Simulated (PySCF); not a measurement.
# O4Si4: levels of theory, part 3 of 4

The task, for O4Si4: compare levels of theory; the runs are relaxation and vibrations and intensities.

PySCF 2.14.0; relaxation, pbe, def2-tzvp, and further levels as typed in the inputs.

## (4) Relaxation: relaxation, b3lyp, def2-tzvp

The input, run.py:

```python
from pyscf import gto, dft
from pyscf.geomopt.geometric_solver import optimize
mol = gto.M(atom="mol.xyz", basis="def2-tzvp", charge=1, spin=1, verbose=4)
mf = dft.UKS(mol, xc="b3lyp").density_fit().run(conv_tol=1e-9)
for i in range(6):  # look for a lower solution of the same spin
    mo, _, ok, _ = mf.stability(return_status=True)
    if ok: break
    mf.kernel(mf.make_rdm1(mo, mf.mo_occ))
print(f"converged SCF energy = {mf.e_tot:.10f}, stable: {ok}")
mf = mf.newton()  # steadier than the usual iterations for open shells
m = optimize(mf, maxsteps=60)
print("optimised structure (A):")
for k in range(m.natm): print(m.atom_symbol(k), *(f"{x:.8f}" for x in m.atom_coords(unit="A")[k]))
```

Started as:

```
python run.py
```

Standard output:

```text
0.001789  0.000001
  Si  -0.021115  -2.290066   0.036318    0.000904  0.001132  0.013278
   O   1.349741  -1.371395  -0.014637    0.001448 -0.002861  0.000252
New geometry
   1 Si     2.311713731055  -0.009992440818  -0.030546537965 AA    4.368505830089  -0.018882976462  -0.057724590808 Bohr
   2 O      1.352385471940   1.324226214170   0.013742607630 AA    2.555638156807   2.502424871751   0.025969764657 Bohr
   3 Si     0.018133703392   2.330111221256   0.050063622993 AA    0.034267733036   4.403272047949   0.094606536261 Bohr
   4 O     -1.314950706766   1.338617569146   0.001718482737 AA   -2.484896703091   2.529620591217   0.003247461723 Bohr
   5 Si    -2.320442919786   0.030186024249  -0.066035829566 AA   -4.385001606082   0.057043318620  -0.124789632287 Bohr
   6 O     -1.360980328585  -1.339298372779  -0.014932084314 AA   -2.571880081947  -2.530907123628  -0.028217549823 Bohr
   7 Si    -0.021115481628  -2.290066198566   0.036318427992 AA   -0.039902477265  -4.327597922413   0.068631882179 Bohr
   8 O      1.349740804838  -1.371394856459  -0.014636691369 AA    2.550640460294  -2.591560687346  -0.027659338058 Bohr

******** <class 'pyscf.scf.hf.SecondOrderDFUKS_Scanner'> ********
method = SecondOrderDFUKS_Scanner
initial guess = minao
damping factor = 0
level_shift factor = 0
DIIS = <class 'pyscf.scf.diis.CDIIS'>
diis_start_cycle = 1
diis_space = 8
diis_damp = 0
SCF conv_tol = 1e-09
SCF conv_tol_grad = None
SCF max_cycles = 50
direct_scf = False
number electrons alpha = 44  beta = 43
XC library pyscf.dft.libxc version 7.0.0
    S. Lehtola, C. Steigemann, M. J.T. Oliveira, and M. A.L. Marques.,  SoftwareX 7, 1–5 (2018)
XC functionals = b3lyp
    P. J. Stephens, F. J. Devlin, C. F. Chabalowski, and M. J. Frisch.,  J. Phys. Chem. 98, 11623 (1994)
radial grids:
    Treutler-Ahlrichs [JCP 102, 346 (1995); DOI:10.1063/1.469408] (M4) radial grids

becke partition: Becke, JCP 88, 2547 (1988); DOI:10.1063/1.454033
pruning grids: <function nwchem_prune at 0x71a68c581bc0>
grids dens level: 3
symmetrized grids: False
atomic radii adjust function: <function treutler_atomic_radii_adjust at 0x71a68c5828e0>
small_rho_cutoff = 0
******** <class 'pyscf.df.df_jk.DFUKS'> Newton solver flags ********
SCF tol = 1e-09
conv_tol_grad = None
max. SCF cycles = 50
direct_scf = False
max_cycle_inner = 12
max_stepsize = 0.05
ah_start_tol = 1e+09
ah_level_shift = 0
ah_conv_tol = 1e-12
ah_lindep = 1e-14
ah_start_cycle = 1
ah_max_cycle = 40
ah_grad_trust_region = 2.5
kf_interval = 4
kf_trust_region = 5
canonicalization = True
Set conv_tol_grad to 3.16228e-05
tot grids = 133048
******** <class 'pyscf.df.df.DF'> ********
auxbasis = def2-tzvp-jkfit
[... the frontier-level lines of each cycle are left out ...]
Initial guess E= -1459.07745837204  |g|= 0.00356734
macro= 0  E= -1459.07746755225  delta_E= -9.18021e-06  |g|= 5.69174e-05  3 KF 12 JK
macro= 1  E= -1459.07746755225  delta_E= -1.81899e-12  |g|= 1.16927e-05  1 KF 2 JK
Canonicalize SCF orbitals
macro X = 2  E=-1459.07746755225  |g|= 1.16927e-05  total 5 KF 17 JK
converged SCF energy = -1459.07746755225  <S^2> = 0.75555834  2S+1 = 2.0055506

******** <class 'pyscf.grad.rhf.Gradients_Scanner'> for <class 'pyscf.scf.hf.SecondOrderDFUKS_Scanner'> ********
unit = Eh/Bohr
grid_response = False
--------------- SecondOrderDFUKS_Scanner gradients ---------------
         x                y                z
0 Si     0.0003729140    -0.0002914823     0.0003759659
1 O    -0.0003438059     0.0003849151     0.0000037800
2 Si    -0.0000226539    -0.0004861539    -0.0003221704
3 O     0.0003949052     0.0005304425     0.0000866888
4 Si     0.0000182038    -0.0008134640     0.0002249814
5 O    -0.0003095375     0.0009484258    -0.0000558825
6 Si     0.0002787692    -0.0006665061    -0.0000907880
7 O    -0.0003837848     0.0004443275    -0.0002229698
----------------------------------------------
cycle 5: E = -1459.07746755  dE = -4.45334e-05  norm(grad) = 0.0020132

Geometry optimization cycle 6
Cartesian coordinates (Angstrom)
 Atom        New coordinates             dX        dY        dZ
  Si   2.275525  -0.027357  -0.189172   -0.036188 -0.017364 -0.158626
   O   1.340559   1.311106   0.010811   -0.011827 -0.013120 -0.002932
  Si   0.011229   2.314540   0.210000   -0.006905 -0.015572  0.159936
   O  -1.312842   1.336693   0.002421    0.002108 -0.001925  0.000702
  Si  -2.286767   0.037656  -0.219702    0.033676  0.007470 -0.153667
   O  -1.356161  -1.349201  -0.013755    0.004819 -0.009902  0.001177
  Si  -0.016293  -2.267599   0.185533    0.004822  0.022467  0.149214
   O   1.356861  -1.389158  -0.011058    0.007120 -0.017764  0.003579
New geometry
   1 Si     2.275525368607  -0.027356575103  -0.189172129433 AA    4.300119736168  -0.051696434650  -0.357483515029 Bohr
   2 O      1.340558678266   1.311105888487   0.010810685363 AA    2.533288755832   2.477631049545   0.020429234555 Bohr
   3 Si     0.011228835917   2.314539556764   0.209999699086 AA    0.021219424580   4.373845866755   0.396841917514 Bohr
   4 O     -1.312842344852   1.336692515885   0.002420768851 AA   -2.480912476501   2.525982767779   0.004574590139 Bohr
   5 Si    -2.286766978420   0.037656324932  -0.219702466859 AA   -4.321363299914   0.071160140979  -0.415177491255 Bohr
   6 O     -1.356160892898  -1.349200578096  -0.013755047891 AA   -2.562772668423  -2.549619579706  -0.025993273344 Bohr
   7 Si    -0.016293328326  -2.267598797048   0.185532875413 AA   -0.030789928193  -4.285140686813   0.350606321634 Bohr
   8 O      1.356861086229  -1.389158380973  -0.011057788035 AA    2.564095842053  -2.625128883683  -0.020896190930 Bohr

******** <class 'pyscf.scf.hf.SecondOrderDFUKS_Scanner'> ********
method = SecondOrderDFUKS_Scanner
initial guess = minao
damping factor = 0
level_shift factor = 0
DIIS = <class 'pyscf.scf.diis.CDIIS'>
diis_start_cycle = 1
diis_space = 8
diis_damp = 0
SCF conv_tol = 1e-09
SCF conv_tol_grad = None
SCF max_cycles = 50
direct_scf = False
number electrons alpha = 44  beta = 43
XC library pyscf.dft.libxc version 7.0.0
    S. Lehtola, C. Steigemann, M. J.T. Oliveira, and M. A.L. Marques.,  SoftwareX 7, 1–5 (2018)
XC functionals = b3lyp
    P. J. Stephens, F. J. Devlin, C. F. Chabalowski, and M. J. Frisch.,  J. Phys. Chem. 98, 11623 (1994)
radial grids:
    Treutler-Ahlrichs [JCP 102, 346 (1995); DOI:10.1063/1.469408] (M4) radial grids

becke partition: Becke, JCP 88, 2547 (1988); DOI:10.1063/1.454033
pruning grids: <function nwchem_prune at 0x71a68c581bc0>
grids dens level: 3
symmetrized grids: False
atomic radii adjust function: <function treutler_atomic_radii_adjust at 0x71a68c5828e0>
small_rho_cutoff = 0
******** <class 'pyscf.df.df_jk.DFUKS'> Newton solver flags ********
SCF tol = 1e-09
conv_tol_grad = None
max. SCF cycles = 50
direct_scf = False
max_cycle_inner = 12
max_stepsize = 0.05
ah_start_tol = 1e+09
ah_level_shift = 0
ah_conv_tol = 1e-12
ah_lindep = 1e-14
ah_start_cycle = 1
ah_max_cycle = 40
ah_grad_trust_region = 2.5
kf_interval = 4
kf_trust_region = 5
canonicalization = True
Set conv_tol_grad to 3.16228e-05
tot grids = 133048
******** <class 'pyscf.df.df.DF'> ********
auxbasis = def2-tzvp-jkfit
Initial guess E= -1459.07572549607  |g|= 0.0642675
macro= 0  E= -1459.07792839704  delta_E= -0.0022029  |g|= 7.4314e-05  4 KF 17 JK
macro= 1  E= -1459.07792839705  delta_E= -2.72848e-12  |g|= 1.26107e-05  1 KF 2 JK
Canonicalize SCF orbitals
macro X = 2  E=-1459.07792839705  |g|= 1.26107e-05  total 6 KF 22 JK
converged SCF energy = -1459.07792839705  <S^2> = 0.75603761  2S+1 = 2.0060285

******** <class 'pyscf.grad.rhf.Gradients_Scanner'> for <class 'pyscf.scf.hf.SecondOrderDFUKS_Scanner'> ********
unit = Eh/Bohr
grid_response = False
--------------- SecondOrderDFUKS_Scanner gradients ---------------
         x                y                z
0 Si    -0.0051317296    -0.0089733301     0.0019777900
1 O     0.0002784775     0.0025374088     0.0001014743
2 Si    -0.0038820150    -0.0025037238    -0.0015207152
3 O    -0.0011519941    -0.0003101158    -0.0002478964
4 Si     0.0050922139     0.0044938820     0.0019943588
[... 820 lines left out ...]
unit = Eh/Bohr
grid_response = False
--------------- SecondOrderDFUKS_Scanner gradients ---------------
         x                y                z
0 Si    -0.0007112677    -0.0003311465     0.0003337888
1 O     0.0004023914     0.0001184690    -0.0001588439
2 Si     0.0002385720     0.0001573974     0.0001824558
3 O    -0.0008255586    -0.0001757375    -0.0003743600
4 Si     0.0004742929     0.0006635051     0.0002161231
5 O    -0.0001713301    -0.0008731899     0.0001368774
6 Si    -0.0003090140     0.0003190797    -0.0001487891
7 O     0.0009118618     0.0001256804    -0.0001939295
----------------------------------------------
cycle 15: E = -1459.08081796  dE = -1.56912e-05  norm(grad) = 0.00212662

Geometry optimization cycle 16
Cartesian coordinates (Angstrom)
 Atom        New coordinates             dX        dY        dZ
  Si   2.164371  -0.009796  -0.541097    0.003164 -0.000246 -0.000039
   O   1.333476   1.316759   0.007900   -0.000291  0.000187  0.001376
  Si   0.008519   2.153135   0.554370   -0.001368 -0.005801 -0.000906
   O  -1.321096   1.329494  -0.006766   -0.002751 -0.001028 -0.000401
  Si  -2.153771   0.007515  -0.559672   -0.001456 -0.004891  0.001481
   O  -1.331494  -1.328698  -0.017984    0.003033  0.001678 -0.001019
  Si  -0.008261  -2.168142   0.527001    0.001537 -0.005684 -0.000262
   O   1.327007  -1.338624  -0.003797   -0.004136  0.004698 -0.000704
New geometry
   1 Si     2.164371299124  -0.009796087873  -0.541097346183 AA    4.090068987214  -0.018511923173  -1.022525791015 Bohr
   2 O      1.333476219874   1.316758831663   0.007899656675 AA    2.519904849181   2.488313563945   0.014928187594 Bohr
   3 Si     0.008518727785   2.153135187471   0.554369659261 AA    0.016098062444   4.068835813484   1.047606827771 Bohr
   4 O     -1.321096494377   1.329493717389  -0.006766403113 AA   -2.496510558495   2.512379010194  -0.012786648732 Bohr
   5 Si    -2.153771450058   0.007514542540  -0.559672060477 AA   -4.070038175517   0.014200427352  -1.057626913872 Bohr
   6 O     -1.331493874803  -1.328698207635  -0.017983547357 AA   -2.516158759914  -2.510875714630  -0.033983979254 Bohr
   7 Si    -0.008260994891  -2.168142052255   0.527001394913 AA   -0.015611017861  -4.097194677915   0.995888303650 Bohr
   8 O      1.327007367396  -1.338624267518  -0.003797459123 AA    2.507680489659  -2.529633249306  -0.007176157711 Bohr

******** <class 'pyscf.scf.hf.SecondOrderDFUKS_Scanner'> ********
method = SecondOrderDFUKS_Scanner
initial guess = minao
damping factor = 0
level_shift factor = 0
DIIS = <class 'pyscf.scf.diis.CDIIS'>
diis_start_cycle = 1
diis_space = 8
diis_damp = 0
SCF conv_tol = 1e-09
SCF conv_tol_grad = None
SCF max_cycles = 50
direct_scf = False
number electrons alpha = 44  beta = 43
XC library pyscf.dft.libxc version 7.0.0
    S. Lehtola, C. Steigemann, M. J.T. Oliveira, and M. A.L. Marques.,  SoftwareX 7, 1–5 (2018)
XC functionals = b3lyp
    P. J. Stephens, F. J. Devlin, C. F. Chabalowski, and M. J. Frisch.,  J. Phys. Chem. 98, 11623 (1994)
radial grids:
    Treutler-Ahlrichs [JCP 102, 346 (1995); DOI:10.1063/1.469408] (M4) radial grids

becke partition: Becke, JCP 88, 2547 (1988); DOI:10.1063/1.454033
pruning grids: <function nwchem_prune at 0x71a68c581bc0>
grids dens level: 3
symmetrized grids: False
atomic radii adjust function: <function treutler_atomic_radii_adjust at 0x71a68c5828e0>
small_rho_cutoff = 0
******** <class 'pyscf.df.df_jk.DFUKS'> Newton solver flags ********
SCF tol = 1e-09
conv_tol_grad = None
max. SCF cycles = 50
direct_scf = False
max_cycle_inner = 12
max_stepsize = 0.05
ah_start_tol = 1e+09
ah_level_shift = 0
ah_conv_tol = 1e-12
ah_lindep = 1e-14
ah_start_cycle = 1
ah_max_cycle = 40
ah_grad_trust_region = 2.5
kf_interval = 4
kf_trust_region = 5
canonicalization = True
Set conv_tol_grad to 3.16228e-05
tot grids = 133048
******** <class 'pyscf.df.df.DF'> ********
auxbasis = def2-tzvp-jkfit
Initial guess E= -1459.08081218366  |g|= 0.00503321
macro= 0  E= -1459.08083049778  delta_E= -1.83141e-05  |g|= 3.22787e-05  3 KF 12 JK
macro= 1  E= -1459.08083049778  delta_E= 4.54747e-13  |g|= 9.87488e-06  1 KF 2 JK
Canonicalize SCF orbitals
macro X = 2  E=-1459.08083049778  |g|= 9.87488e-06  total 5 KF 17 JK
converged SCF energy = -1459.08083049778  <S^2> = 0.75726376  2S+1 = 2.0072506

******** <class 'pyscf.grad.rhf.Gradients_Scanner'> for <class 'pyscf.scf.hf.SecondOrderDFUKS_Scanner'> ********
unit = Eh/Bohr
grid_response = False
--------------- SecondOrderDFUKS_Scanner gradients ---------------
         x                y                z
0 Si    -0.0000991788    -0.0000151779     0.0000354362
1 O     0.0000238138    -0.0000866442    -0.0000694924
2 Si     0.0003198053     0.0002382301     0.0002133237
3 O    -0.0004126086    -0.0003206309    -0.0002734212
4 Si     0.0001329521     0.0001778380     0.0001061762
5 O    -0.0000275137    -0.0000579755    -0.0000061725
6 Si    -0.0002952985    -0.0001938540     0.0000797224
7 O     0.0003688651     0.0002525204    -0.0000869418
----------------------------------------------
cycle 16: E = -1459.0808305  dE = -1.25414e-05  norm(grad) = 0.000989862

Geometry optimization cycle 17
Cartesian coordinates (Angstrom)
 Atom        New coordinates             dX        dY        dZ
  Si   2.164863  -0.009593  -0.541044    0.000492  0.000203  0.000054
   O   1.333233   1.316960   0.008125   -0.000243  0.000202  0.000226
  Si   0.007729   2.152127   0.553923   -0.000790 -0.001008 -0.000447
   O  -1.321703   1.329272  -0.006632   -0.000606 -0.000222  0.000134
  Si  -2.154304   0.006633  -0.559541   -0.000532 -0.000881  0.000131
   O  -1.330968  -1.328308  -0.018005    0.000525  0.000390 -0.000021
  Si  -0.007718  -2.168324   0.527146    0.000543 -0.000182  0.000145
   O   1.326354  -1.337863  -0.003982   -0.000653  0.000761 -0.000184
New geometry
   1 Si     2.164863048951  -0.009592891154  -0.541043844385 AA    4.090998259709  -0.018127937023  -1.022424687269 Bohr
   2 O      1.333232790682   1.316960370111   0.008125406653 AA    2.519444834678   2.488694416415   0.015354793226 Bohr
   3 Si     0.007728511925   2.152127386370   0.553923110596 AA    0.014604770889   4.066931345415   1.046762973093 Bohr
   4 O     -1.321702782513   1.329271521825  -0.006631989694 AA   -2.497656277024   2.511959121434  -0.012532644182 Bohr
   5 Si    -2.154303828454   0.006633262860  -0.559541206681 AA   -4.071044224880   0.012535050118  -1.057379636036 Bohr
   6 O     -1.330968432172  -1.328308219548  -0.018004798758 AA   -2.515165817247  -2.510138743954  -0.034024138581 Bohr
   7 Si    -0.007718170696  -2.168324168770   0.527146083306 AA   -0.014585228798  -4.097538828251   0.996161725086 Bohr
   8 O      1.326353967395  -1.337863040593  -0.003981561073 AA    2.506445742607  -2.528194738900  -0.007524059976 Bohr

******** <class 'pyscf.scf.hf.SecondOrderDFUKS_Scanner'> ********
method = SecondOrderDFUKS_Scanner
initial guess = minao
damping factor = 0
level_shift factor = 0
DIIS = <class 'pyscf.scf.diis.CDIIS'>
diis_start_cycle = 1
diis_space = 8
diis_damp = 0
SCF conv_tol = 1e-09
SCF conv_tol_grad = None
SCF max_cycles = 50
direct_scf = False
number electrons alpha = 44  beta = 43
XC library pyscf.dft.libxc version 7.0.0
    S. Lehtola, C. Steigemann, M. J.T. Oliveira, and M. A.L. Marques.,  SoftwareX 7, 1–5 (2018)
XC functionals = b3lyp
    P. J. Stephens, F. J. Devlin, C. F. Chabalowski, and M. J. Frisch.,  J. Phys. Chem. 98, 11623 (1994)
radial grids:
    Treutler-Ahlrichs [JCP 102, 346 (1995); DOI:10.1063/1.469408] (M4) radial grids

becke partition: Becke, JCP 88, 2547 (1988); DOI:10.1063/1.454033
pruning grids: <function nwchem_prune at 0x71a68c581bc0>
grids dens level: 3
symmetrized grids: False
atomic radii adjust function: <function treutler_atomic_radii_adjust at 0x71a68c5828e0>
small_rho_cutoff = 0
******** <class 'pyscf.df.df_jk.DFUKS'> Newton solver flags ********
SCF tol = 1e-09
conv_tol_grad = None
max. SCF cycles = 50
direct_scf = False
max_cycle_inner = 12
max_stepsize = 0.05
ah_start_tol = 1e+09
ah_level_shift = 0
ah_conv_tol = 1e-12
ah_lindep = 1e-14
ah_start_cycle = 1
ah_max_cycle = 40
ah_grad_trust_region = 2.5
kf_interval = 4
kf_trust_region = 5
canonicalization = True
Set conv_tol_grad to 3.16228e-05
tot grids = 133048
******** <class 'pyscf.df.df.DF'> ********
auxbasis = def2-tzvp-jkfit
Initial guess E= -1459.08083106299  |g|= 0.000679497
macro= 0  E= -1459.08083141459  delta_E= -3.51602e-07  |g|= 7.79779e-05  2 KF 8 JK
macro= 1  E= -1459.08083141458  delta_E= 5.00222e-12  |g|= 1.17935e-05  1 KF 2 JK
Canonicalize SCF orbitals
macro X = 2  E=-1459.08083141458  |g|= 1.17935e-05  total 4 KF 13 JK
converged SCF energy = -1459.08083141458  <S^2> = 0.75726527  2S+1 = 2.0072521

******** <class 'pyscf.grad.rhf.Gradients_Scanner'> for <class 'pyscf.scf.hf.SecondOrderDFUKS_Scanner'> ********
unit = Eh/Bohr
grid_response = False
--------------- SecondOrderDFUKS_Scanner gradients ---------------
         x                y                z
0 Si     0.0000004748     0.0000122023    -0.0000155797
1 O    -0.0000414932    -0.0000752003    -0.0000380217
2 Si     0.0001937759     0.0001429917     0.0001445749
3 O    -0.0002068316    -0.0002350750    -0.0001845890
4 Si     0.0000740631     0.0000929694     0.0000789273
5 O     0.0000001763     0.0000450985    -0.0000142028
6 Si    -0.0001346174    -0.0001301290     0.0000338930
7 O     0.0001250424     0.0001398712    -0.0000047089
----------------------------------------------
cycle 17: E = -1459.08083141  dE = -9.16806e-07  norm(grad) = 0.000560575
optimised structure (A):
Si 2.16486305 -0.00959289 -0.54104384
O 1.33323279 1.31696037 0.00812541
Si 0.00772851 2.15212739 0.55392311
O -1.32170278 1.32927152 -0.00663199
Si -2.15430383 0.00663326 -0.55954121
O -1.33096843 -1.32830822 -0.01800480
Si -0.00771817 -2.16832417 0.52714608
O 1.32635397 -1.33786304 -0.00398156
```

It took 34 min on 2 threads of Intel Xeon Platinum 8375C at 2.90GHz (Ice Lake), shared host.

(Continued in part 4 of 4.)
